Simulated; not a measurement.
# C₃H₇NSi: one molecule under many settings

Aim: run C₃H₇NSi under a spread of inputs, and see what each costs and gives.

Program: an electronic-structure code, Gaussian basis. Level of theory: the settings change from run to run. These are calculated values, not measurements.

### Step 1. The relaxed structure

An earlier PBE0-D4 in a triple-zeta def2 set relaxation fixed the geometry.

12 atoms, charge 0, spin multiplicity 1.

Atoms are counted from 1 here; the program's logs count them from 0.

Bond lengths: C1–C2 1.303 Å, C1–H6 1.087 Å, C1–H7 1.087 Å, C2–C3 1.309 Å, C3–N4 1.405 Å, C3–Si5 1.872 Å, N4–H8 1.009 Å, N4–H9 1.010 Å, Si5–H10 1.491 Å, Si5–H11 1.487 Å, Si5–H12 1.481 Å. Angles: C2–C1–H6 121.6°, C2–C1–H7 121.6°, H6–C1–H7 116.8°, C1–C2–C3 177.3°, C2–C3–N4 125.0°, C2–C3–Si5 116.8°, N4–C3–Si5 117.9°, C3–N4–H8 113.6°, C3–N4–H9 113.8°, H8–N4–H9 110.7°, C3–Si5–H10 108.8°, C3–Si5–H11 110.8°, C3–Si5–H12 109.3°, H10–Si5–H11 107.6°, H10–Si5–H12 110.0°, H11–Si5–H12 110.4°.

### Step 2. HSE06/STO-3G

Options: a grid of angular degree 23, a point charge of 0.50 e beside it.

The input, in.yaml:

```yaml
crystal:
  periodic: [false, false, false]
  atoms:
    - {symbol: C, position_ang: [-1.136774, 2.034079, -0.145762]}
    - {symbol: C, position_ang: [-0.660175, 0.837932, 0.050942]}
    - {symbol: C, position_ang: [-0.155128, -0.361439, 0.191655]}
    - {symbol: N, position_ang: [-0.816243, -1.450111, 0.783917]}
    - {symbol: Si, position_ang: [1.508177, -0.675440, -0.608245]}
    - {symbol: H, position_ang: [-0.949989, 2.844212, 0.554513]}
    - {symbol: H, position_ang: [-1.743849, 2.268855, -1.016716]}
    - {symbol: H, position_ang: [-0.206847, -2.047060, 1.323356]}
    - {symbol: H, position_ang: [-1.629353, -1.188374, 1.323148]}
    - {symbol: H, position_ang: [2.392751, -1.363481, 0.375873]}
    - {symbol: H, position_ang: [1.366000, -1.570962, -1.786673]}
    - {symbol: H, position_ang: [2.108431, 0.616690, -1.011907]}
basis:
  gaussian: {orbitals: STO-3G, final_grid: {core_spheres: 8, valence_spheres: 7, degree: 23}, point_charges: [{charge: 0.50, position_ang: [7.098, -0.114, -0.787]}]}
hamiltonian: {xc: {name: HSE06}}
output: {forces: true}
```

On the command line:

```sh
$ dft run in.yaml --threads 4 --pin off --events-out ev --progress --plain --max-ram 10444MiB
```

Output:

```text
Functional definition: HSE06
  name "HSE06"
  cite "Heyd, Scuseria & Ernzerhof, J. Chem. Phys. 118, 8207 (2003) doi:10.1063/1.1564060"
  cite "Krukau, Vydrov, Izmaylov & Scuseria, J. Chem. Phys. 125, 224106 (2006) doi:10.1063/1.2404663"
  cite "Heyd & Scuseria, J. Chem. Phys. 120, 7274 (2004) doi:10.1063/1.1668634"
  cite "Ernzerhof & Perdew, J. Chem. Phys. 109, 3313 (1998) doi:10.1063/1.476928"
  cite "Perdew, Burke & Ernzerhof, Phys. Rev. Lett. 77, 3865 (1996) doi:10.1103/PhysRevLett.77.3865"
  parent pbe
  parameter a = 0.25
  parameter omega = 0.11/bohr
  # The whole range is PBE's own exchange, as in plane waves. The composition of these papers is wPBEh.
  exchange = pbe_x - a*pbe_x_sr(omega) + a*exact_x_sr(omega)
  correlation = pbe_c
470 factors; integrals over basis functions are off by at most 3.7e-5 eV
84 factors; integrals over basis functions are off by at most 2.0e-7 eV
mean field evaluation 1: about -12430.6415 eV, gradient 1.7e1 eV
mean field evaluation 2: about -12430.9031 eV, gradient 1.5e1 eV
mean field evaluation 4: about -12431.6503 eV, gradient 1.0e0 eV
mean field evaluation 8: about -12431.5800 eV, gradient 5.7e-2 eV
mean field -12431.57996833 eV, -456.8521374085 hartree, gradient 1.0e-5 eV, S^2 0.000000; 0 other end points of the search recorded, 0 dependent functions left out
the calculation of the forces begins
reference -12431.57998760 eV, -456.8521381167 hartree; 23, 23 occupied and 13, 13 virtual orbitals, 470 factors
Total energy: -12431.57998760 eV, -456.8521381167 hartree
Atom 0 at    -1.136774     2.034079    -0.145762 Å, force     0.106121    -0.259664     0.041076 eV/Å
Atom 1 at    -0.660175     0.837932     0.050942 Å, force    -0.321113     0.243084     0.070369 eV/Å
Atom 2 at    -0.155128    -0.361439     0.191655 Å, force     1.199172     0.778478    -0.691858 eV/Å
Atom 3 at    -0.816243    -1.450111     0.783917 Å, force    -0.423255    -0.688269    -1.326879 eV/Å
Atom 4 at     1.508177    -0.675440    -0.608245 Å, force     0.781387    -0.525260    -0.224255 eV/Å
Atom 5 at    -0.949989     2.844212     0.554513 Å, force     0.008178     0.442535     0.192205 eV/Å
Atom 6 at    -1.743849     2.268855    -1.016716 Å, force    -0.282617     0.245701    -0.301387 eV/Å
Atom 7 at    -0.206847    -2.047060     1.323356 Å, force     0.996118    -1.026506     0.998716 eV/Å
Atom 8 at    -1.629353    -1.188374     1.323148 Å, force    -1.304738     0.441936     0.954269 eV/Å
Atom 9 at     2.392751    -1.363481     0.375873 Å, force    -0.559953     0.548631    -0.729200 eV/Å
Atom 10 at     1.366000    -1.570962    -1.786673 Å, force     0.131163     0.658883     0.765275 eV/Å
Atom 11 at     2.108431     0.616690    -1.011907 Å, force    -0.332886    -0.863009     0.253069 eV/Å
Dipole moment:     0.067942    -0.121617     0.253605 e Å
```

It took 0.25 s on 4 threads of AMD EPYC 9R45, shared host.

Largest force 1.745 eV/Å, dipole 1.39 D.

### Step 3. PBE/aug-cc-pVTZ

This run has finite nuclei, the search for lower states set to off.

in.yaml: that of step 2 with these lines changed.

```diff
@@ -16,4 +16,5 @@
 basis:
-  gaussian: {orbitals: STO-3G, final_grid: {core_spheres: 8, valence_spheres: 7, degree: 23}, point_charges: [{charge: 0.50, position_ang: [7.098, -0.114, -0.787]}]}
-hamiltonian: {xc: {name: HSE06}}
+  gaussian: {orbitals: aug-cc-pVTZ, nuclear_model: gaussian}
+hamiltonian: {xc: {name: PBE}}
+scf: {lower_state_search: off}
 output: {forces: true}
```

Launched as before.

Output:

```text
Functional definition: PBE
  name "PBE"
  cite "Perdew, Burke & Ernzerhof, Phys. Rev. Lett. 77, 3865 (1996) doi:10.1103/PhysRevLett.77.3865"
  parent pbe
  parameter kappa = 0.804
  parameter beta = 0.06672455060314922
  exchange = pbe_x(kappa = kappa, mu = beta*pi^2/3)
  correlation = pbe_c(beta = beta)
these checks for a lower state are left out or cut short: stability, starts, cluster_reference, orbital_swaps, neighbouring_geometries, increment
1578 factors; their error is unknown
mean field evaluation 1: about -12567.5087 eV, gradient 8.1e1 eV
mean field evaluation 2: about -12496.8944 eV, gradient 1.6e2 eV
mean field evaluation 4: about -12580.8896 eV, gradient 2.7e1 eV
mean field evaluation 8: about -12582.6774 eV, gradient 6.1e-1 eV
mean field evaluation 16: about -12582.6369 eV, gradient 1.6e-3 eV
mean field -12582.63685081 eV, -462.4033754498 hartree, gradient 4.7e-6 eV, S^2 0.000000; 0 other end points of the search recorded, 0 dependent functions left out
the calculation of the forces begins
reference -12582.63693483 eV, -462.4033785372 hartree; 23, 23 occupied and 372, 372 virtual orbitals, 1578 factors
Total energy: -12582.63693483 eV, -462.4033785372 hartree
Atom 0 at    -1.136774     2.034079    -0.145762 Å, force    -0.106833     0.256576    -0.044966 eV/Å
Atom 1 at    -0.660175     0.837932     0.050942 Å, force    -0.016553     0.043995     0.005258 eV/Å
Atom 2 at    -0.155128    -0.361439     0.191655 Å, force     0.134711    -0.135566     0.012388 eV/Å
Atom 3 at    -0.816243    -1.450111     0.783917 Å, force    -0.078706    -0.209397    -0.181585 eV/Å
Atom 4 at     1.508177    -0.675440    -0.608245 Å, force     0.074806    -0.019721    -0.027764 eV/Å
Atom 5 at    -0.949989     2.844212     0.554513 Å, force     0.029197     0.211937     0.140195 eV/Å
Atom 6 at    -1.743849     2.268855    -1.016716 Å, force    -0.151637     0.088790    -0.188295 eV/Å
Atom 7 at    -0.206847    -2.047060     1.323356 Å, force     0.193967    -0.252623     0.188423 eV/Å
Atom 8 at    -1.629353    -1.188374     1.323148 Å, force    -0.303565     0.072409     0.200642 eV/Å
Atom 9 at     2.392751    -1.363481     0.375873 Å, force     0.136456    -0.097640     0.128037 eV/Å
Atom 10 at     1.366000    -1.570962    -1.786673 Å, force    -0.007096    -0.131117    -0.173035 eV/Å
Atom 11 at     2.108431     0.616690    -1.011907 Å, force     0.095251     0.172356    -0.059297 eV/Å
Dipole moment:    -0.053475    -0.036096     0.251357 e Å
Checks for a lower state left out: stability, starts, cluster_reference, orbital_swaps, neighbouring_geometries, increment
```

It took 1.5 s on 4 threads of AMD EPYC 9R45, shared host; peak memory 0.73 GiB.

Largest force 0.371 eV/Å, dipole 1.25 D.

### Step 4. B2GP-PLYP/def2-TZVP

Options: a grid of angular degree 23, finite nuclei.

in.yaml: that of step 3 with these lines changed.

```diff
@@ -16,5 +16,4 @@
 basis:
-  gaussian: {orbitals: aug-cc-pVTZ, nuclear_model: gaussian}
-hamiltonian: {xc: {name: PBE}}
-scf: {lower_state_search: off}
+  gaussian: {orbitals: def2-TZVP, final_grid: {core_spheres: 8, valence_spheres: 7, degree: 23}, nuclear_model: gaussian}
+hamiltonian: {xc: {name: B2GP-PLYP}}
 output: {forces: true}
```

Same command.

Output:

```text
Functional definition: B2GP-PLYP
  name "B2GP-PLYP"
  cite "Karton, Tarnopolsky, Lamère, Schatz & Martin, J. Phys. Chem. A 112, 12868 (2008) doi:10.1021/jp801805p"
  cite "Becke, Phys. Rev. A 38, 3098 (1988) doi:10.1103/PhysRevA.38.3098"
  cite "Lee, Yang & Parr, Phys. Rev. B 37, 785 (1988) doi:10.1103/PhysRevB.37.785"
  parameter a = 0.65
  parameter c = 0.36
  exchange = (1 - a)*b88_x + a*exact_x
  correlation = (1 - c)*lyp_c + c*(mp2_os + mp2_ss)
1359 factors; integrals over basis functions are off by at most 1.1e-3 eV
mean field evaluation 1: about -12569.3100 eV, gradient 4.4e1 eV
mean field evaluation 2: about -12569.5046 eV, gradient 4.4e1 eV
mean field evaluation 4: about -12574.0468 eV, gradient 4.0e0 eV
mean field evaluation 8: about -12574.0903 eV, gradient 3.9e-1 eV
mean field evaluation 16: about -12574.0908 eV, gradient 4.3e-4 eV
mean field -12574.09075760 eV, -462.0893123170 hartree, gradient 5.0e-6 eV, S^2 0.000000; 0 other end points of the search recorded, 0 dependent functions left out
9 core orbitals not correlated: weight in the atoms' cores, before any rotation towards them, 1.000 or more for the frozen orbitals, at most 0.000 for the correlated occupied ones
reference -12574.09090478 eV, -462.0893177257 hartree; 14, 14 occupied and 180, 180 virtual orbitals, 1359 factors
second order -24.92170892 eV of doubles, -0.00000000 eV of singles
the calculation of the forces begins
Total energy: -12583.06271999 eV, -462.4190258534 hartree
Atom 0 at    -1.136774     2.034079    -0.145762 Å, force    -0.132924     0.331876    -0.053567 eV/Å
Atom 1 at    -0.660175     0.837932     0.050942 Å, force    -0.022231    -0.107717     0.051161 eV/Å
Atom 2 at    -0.155128    -0.361439     0.191655 Å, force     0.204064     0.099668    -0.108077 eV/Å
Atom 3 at    -0.816243    -1.450111     0.783917 Å, force    -0.133539    -0.188972     0.130096 eV/Å
Atom 4 at     1.508177    -0.675440    -0.608245 Å, force     0.191033    -0.067563    -0.082328 eV/Å
Atom 5 at    -0.949989     2.844212     0.554513 Å, force    -0.023581    -0.100062    -0.085362 eV/Å
Atom 6 at    -1.743849     2.268855    -1.016716 Å, force     0.076235    -0.028927     0.107013 eV/Å
Atom 7 at    -0.206847    -2.047060     1.323356 Å, force    -0.039965     0.042752    -0.013371 eV/Å
Atom 8 at    -1.629353    -1.188374     1.323148 Å, force     0.038474    -0.019086    -0.014714 eV/Å
Atom 9 at     2.392751    -1.363481     0.375873 Å, force    -0.103877     0.078072    -0.111008 eV/Å
Atom 10 at     1.366000    -1.570962    -1.786673 Å, force     0.014241     0.107301     0.135799 eV/Å
Atom 11 at     2.108431     0.616690    -1.011907 Å, force    -0.067930    -0.147342     0.044357 eV/Å
Dipole moment:    -0.043646    -0.020722     0.259444 e Å
```

It took 2.5 s on 4 threads of AMD EPYC 9R45, shared host; peak memory 0.68 GiB.

Largest force 0.361 eV/Å, dipole 1.27 D.

### Step 5. B3LYP5/def2-TZVPD

Options: coordinates scaled by 1.05, density fitting with def2-universal-jkfit, the search for lower states set to light.

The input, in.yaml:

```yaml
crystal:
  periodic: [false, false, false]
  atoms:
    - {symbol: C, position_ang: [-1.193613, 2.135783, -0.153050]}
    - {symbol: C, position_ang: [-0.693184, 0.879829, 0.053489]}
    - {symbol: C, position_ang: [-0.162885, -0.379511, 0.201238]}
    - {symbol: N, position_ang: [-0.857055, -1.522617, 0.823113]}
    - {symbol: Si, position_ang: [1.583586, -0.709212, -0.638657]}
    - {symbol: H, position_ang: [-0.997488, 2.986422, 0.582238]}
    - {symbol: H, position_ang: [-1.831041, 2.382298, -1.067552]}
    - {symbol: H, position_ang: [-0.217190, -2.149413, 1.389524]}
    - {symbol: H, position_ang: [-1.710820, -1.247793, 1.389306]}
    - {symbol: H, position_ang: [2.512389, -1.431655, 0.394667]}
    - {symbol: H, position_ang: [1.434300, -1.649510, -1.876007]}
    - {symbol: H, position_ang: [2.213853, 0.647525, -1.062503]}
basis:
  gaussian: {orbitals: def2-TZVPD, fitting: {mean_field: def2-universal-jkfit}}
hamiltonian: {xc: {name: B3LYP5}}
scf: {lower_state_search: light}
output: {forces: true}
```

Same command.

Output:

```text
Functional definition: B3LYP5
  name "B3LYP5"
  cite "Stephens, Devlin, Chabalowski & Frisch, J. Phys. Chem. 98, 11623 (1994) doi:10.1021/j100096a001"
  cite "Becke, Phys. Rev. A 38, 3098 (1988) doi:10.1103/PhysRevA.38.3098"
  cite "Lee, Yang & Parr, Phys. Rev. B 37, 785 (1988) doi:10.1103/PhysRevB.37.785"
  cite "Vosko, Wilk & Nusair, Can. J. Phys. 58, 1200 (1980) doi:10.1139/p80-159"
  parameter a0 = 0.2
  parameter ax = 0.72
  parameter ac = 0.81
  exchange = (1 - a0 - ax)*slater_x + ax*b88_x + a0*exact_x
  correlation = (1 - ac)*vwn5_c + ac*lyp_c
556 factors; integrals over basis functions are off by at most 7.0e-1 eV
mean field evaluation 1: about -12579.7068 eV, gradient 6.1e1 eV
mean field evaluation 2: about -12570.1472 eV, gradient 8.6e1 eV
mean field evaluation 4: about -12588.2080 eV, gradient 8.3e0 eV
mean field evaluation 8: about -12588.3803 eV, gradient 1.8e-1 eV
mean field evaluation 16: about -12588.3804 eV, gradient 3.4e-5 eV
mean field -12588.38037052 eV, -462.6144459058 hartree, gradient 3.4e-5 eV, S^2 0.000000; 0 other end points of the search recorded, 0 dependent functions left out
the calculation of the forces begins
reference -12588.38069465 eV, -462.6144578173 hartree; 23, 23 occupied and 231, 231 virtual orbitals, 556 factors
Total energy: -12588.38069465 eV, -462.6144578173 hartree
Atom 0 at    -1.193613     2.135783    -0.153050 Å, force     0.635514    -1.622732     0.254562 eV/Å
Atom 1 at    -0.693184     0.879829     0.053489 Å, force    -0.070963    -0.081336    -0.038081 eV/Å
Atom 2 at    -0.162885    -0.379511     0.201238 Å, force    -0.873356     1.565194    -0.096549 eV/Å
Atom 3 at    -0.857055    -1.522617     0.823113 Å, force     0.371332     0.807131     0.798266 eV/Å
Atom 4 at     1.583586    -0.709212    -0.638657 Å, force    -0.110832    -0.068136     0.109472 eV/Å
Atom 5 at    -0.997488     2.986422     0.582238 Å, force    -0.244991    -1.276772    -1.057977 eV/Å
Atom 6 at    -1.831041     2.382298    -1.067552 Å, force     0.927703    -0.407548     1.329170 eV/Å
Atom 7 at    -0.217190    -2.149413     1.389524 Å, force    -1.057370     1.233999    -0.903906 eV/Å
Atom 8 at    -1.710820    -1.247793     1.389306 Å, force     1.563523    -0.385168    -0.906971 eV/Å
Atom 9 at     2.512389    -1.431655     0.394667 Å, force    -0.719879     0.563995    -0.788707 eV/Å
Atom 10 at     1.434300    -1.649510    -1.876007 Å, force     0.103168     0.741340     0.957690 eV/Å
Atom 11 at     2.213853     0.647525    -1.062503 Å, force    -0.523848    -1.069967     0.343030 eV/Å
Dipole moment:    -0.022657    -0.014928     0.234949 e Å
```

Wall time 1.1 s (4 threads of AMD EPYC 9R45, shared host); peak memory 0.42 GiB.

Largest force 1.860 eV/Å, dipole 1.14 D.

### Step 6. r2SCAN0/aug-cc-pVTZ

This run has charge +1, multiplicity 2, coordinates scaled by 1.05, density fitting with cc-pVTZ-jkfit, D3(BJ) with three-body dispersion.

in.yaml: that of step 5 with these lines changed.

```diff
@@ -16,5 +16,6 @@
 basis:
-  gaussian: {orbitals: def2-TZVPD, fitting: {mean_field: def2-universal-jkfit}}
-hamiltonian: {xc: {name: B3LYP5}}
-scf: {lower_state_search: light}
+  gaussian: {orbitals: aug-cc-pVTZ, fitting: {mean_field: cc-pVTZ-jkfit}}
+total_charge: 1
+magnetization: {spin_polarized: true, initial_magnetization: 1}
+hamiltonian: {xc: {name: r2SCAN0}, dispersion: d3bjatm}
 output: {forces: true}
```

Launched as before.

Output:

```text
Functional definition: r2SCAN0
  name "r2SCAN0"
  cite "Bursch, Neugebauer, Ehlert & Grimme, J. Chem. Phys. 156, 134105 (2022) doi:10.1063/5.0086040"
  cite "Furness, Kaplan, Ning, Perdew & Sun, J. Phys. Chem. Lett. 11, 8208 (2020) doi:10.1021/acs.jpclett.0c02405"
  cite "Furness, Kaplan, Ning, Perdew & Sun, J. Phys. Chem. Lett. 11, 9248 (2020) doi:10.1021/acs.jpclett.0c03077"
  parent r2scan
  parameter a = 0.25
  parameter k0 = 0.174
  parameter k1 = 0.065
  parameter a1 = 4.9479
  exchange = (1 - a)*r2scan_x(k0 = k0, k1 = k1, a1 = a1) + a*exact_x
  correlation = r2scan_c
647 factors; integrals over basis functions are off by at most 7.4e-1 eV
mean field evaluation 1: about -12561.4312 eV, gradient 5.6e1 eV
mean field evaluation 2: about -12508.3996 eV, gradient 9.9e1 eV
mean field evaluation 4: about -12578.3953 eV, gradient 1.5e1 eV
mean field evaluation 8: about -12579.6242 eV, gradient 5.3e-1 eV
mean field evaluation 16: about -12579.6321 eV, gradient 2.7e-2 eV
mean field evaluation 32: about -12578.4512 eV, gradient 5.6e0 eV
mean field -12579.63217182 eV, -462.2929555335 hartree, gradient 3.1e-5 eV, S^2 0.779125; 4 other end points of the search recorded, 0 dependent functions left out
the calculation of the forces begins
reference -12579.63219032 eV, -462.2929562134 hartree; 23, 22 occupied and 372, 373 virtual orbitals, 647 factors
Total energy: -12579.71636246 eV, -462.2960494826 hartree
Atom 0 at    -1.193613     2.135783    -0.153050 Å, force     1.073226    -2.543677     0.532841 eV/Å
Atom 1 at    -0.693184     0.879829     0.053489 Å, force    -2.131291     2.966788    -0.448876 eV/Å
Atom 2 at    -0.162885    -0.379511     0.201238 Å, force    -0.953032    -2.550219     0.717832 eV/Å
Atom 3 at    -0.857055    -1.522617     0.823113 Å, force     1.589536     3.972682     1.117675 eV/Å
Atom 4 at     1.583586    -0.709212    -0.638657 Å, force     1.379233    -0.377285    -0.391051 eV/Å
Atom 5 at    -0.997488     2.986422     0.582238 Å, force    -0.242828    -1.457634    -1.034920 eV/Å
Atom 6 at    -1.831041     2.382298    -1.067552 Å, force     1.084918    -0.566507     1.326454 eV/Å
Atom 7 at    -0.217190    -2.149413     1.389524 Å, force    -1.056945     0.722658    -1.469830 eV/Å
Atom 8 at    -1.710820    -1.247793     1.389306 Å, force     1.265872    -0.590281    -1.199293 eV/Å
Atom 9 at     2.512389    -1.431655     0.394667 Å, force    -1.019892     0.646593    -0.724989 eV/Å
Atom 10 at     1.434300    -1.649510    -1.876007 Å, force    -0.199154     0.844348     1.104578 eV/Å
Atom 11 at     2.213853     0.647525    -1.062503 Å, force    -0.789644    -1.067466     0.469579 eV/Å
Dipole moment:    -0.523738     0.096377     0.434454 e Å
```

Wall time 10 s (4 threads of AMD EPYC 9R45, shared host); peak memory 1.1 GiB.

Largest force 4.422 eV/Å, ⟨S²⟩ 0.779.

### Step 7. revPBE0/pcseg-2

Set apart from the defaults: atoms shaken by 0.03 Å, a grid of angular degree 23, D3(BJ) dispersion.

The input, in.yaml:

```yaml
crystal:
  periodic: [false, false, false]
  atoms:
    - {symbol: C, position_ang: [-1.103266, 2.012238, -0.157211]}
    - {symbol: C, position_ang: [-0.679740, 0.824898, 0.035683]}
    - {symbol: C, position_ang: [-0.191723, -0.331040, 0.166528]}
    - {symbol: N, position_ang: [-0.791925, -1.487148, 0.748113]}
    - {symbol: Si, position_ang: [1.477517, -0.675574, -0.620590]}
    - {symbol: H, position_ang: [-0.925015, 2.886128, 0.558923]}
    - {symbol: H, position_ang: [-1.746499, 2.269172, -1.007833]}
    - {symbol: H, position_ang: [-0.190515, -2.096867, 1.341555]}
    - {symbol: H, position_ang: [-1.611319, -1.171893, 1.274660]}
    - {symbol: H, position_ang: [2.452820, -1.330889, 0.383796]}
    - {symbol: H, position_ang: [1.344087, -1.612149, -1.756025]}
    - {symbol: H, position_ang: [2.100974, 0.624585, -0.991270]}
basis:
  gaussian: {orbitals: pcseg-2, final_grid: {core_spheres: 8, valence_spheres: 7, degree: 23}}
hamiltonian: {xc: {name: revPBE0}, dispersion: d3bj}
output: {forces: true}
```

Launched as before.

Output:

```text
Functional definition: revPBE0
  name "revPBE0"
  cite "Zhang & Yang, Phys. Rev. Lett. 80, 890 (1998) doi:10.1103/PhysRevLett.80.890"
  cite "Adamo & Barone, J. Chem. Phys. 110, 6158 (1999) doi:10.1063/1.478522"
  cite "Perdew, Burke & Ernzerhof, Phys. Rev. Lett. 77, 3865 (1996) doi:10.1103/PhysRevLett.77.3865"
  parameter a = 0.25
  parameter kappa = 1.245
  parameter beta = 0.06672455060314922
  exchange = (1 - a)*pbe_x(kappa = kappa, mu = beta*pi^2/3) + a*exact_x
  correlation = pbe_c(beta = beta)
1291 factors; their error is unknown
mean field evaluation 1: about -12580.3440 eV, gradient 6.2e1 eV
mean field evaluation 2: about -12575.4132 eV, gradient 7.4e1 eV
mean field evaluation 4: about -12588.9632 eV, gradient 6.2e0 eV
mean field evaluation 8: about -12589.0569 eV, gradient 1.3e-1 eV
mean field evaluation 16: about -12589.0736 eV, gradient 4.7e-4 eV
mean field -12589.07363835 eV, -462.6399230287 hartree, gradient 3.0e-5 eV, S^2 0.000000; 0 other end points of the search recorded, 0 dependent functions left out
the calculation of the forces begins
reference -12589.07369691 eV, -462.6399251809 hartree; 23, 23 occupied and 229, 229 virtual orbitals, 1291 factors
Total energy: -12589.63431233 eV, -462.6605274174 hartree
Atom 0 at    -1.103266     2.012238    -0.157211 Å, force    -0.984554     3.252118     0.380236 eV/Å
Atom 1 at    -0.679740     0.824898     0.035683 Å, force    -0.600368     1.157620     0.139729 eV/Å
Atom 2 at    -0.191723    -0.331040     0.166528 Å, force     2.030132    -3.873323     0.464735 eV/Å
Atom 3 at    -0.791925    -1.487148     0.748113 Å, force    -0.462978     0.276829     0.832782 eV/Å
Atom 4 at     1.477517    -0.675574    -0.620590 Å, force     0.849937     0.082315     0.600642 eV/Å
Atom 5 at    -0.925015     2.886128     0.558923 Å, force    -0.097961    -1.379488    -0.927266 eV/Å
Atom 6 at    -1.746499     2.269172    -1.007833 Å, force     0.263319    -0.113110     0.164749 eV/Å
Atom 7 at    -0.190515    -2.096867     1.341555 Å, force    -0.541273     1.091636    -0.805141 eV/Å
Atom 8 at    -1.611319    -1.171893     1.274660 Å, force     0.342941    -0.618438    -0.089447 eV/Å
Atom 9 at     2.452820    -1.330889     0.383796 Å, force    -0.681506     0.265006    -0.437826 eV/Å
Atom 10 at     1.344087    -1.612149    -1.756025 Å, force    -0.020716    -0.010395    -0.159129 eV/Å
Atom 11 at     2.100974     0.624585    -0.991270 Å, force    -0.096974    -0.130770    -0.164066 eV/Å
Dipole moment:    -0.077057    -0.002181     0.244434 e Å
```

It took 1.1 s on 4 threads of AMD EPYC 9R45, shared host; peak memory 0.67 GiB.

Largest force 4.398 eV/Å, dipole 1.23 D.

(Part 1 of 2 ends here.)
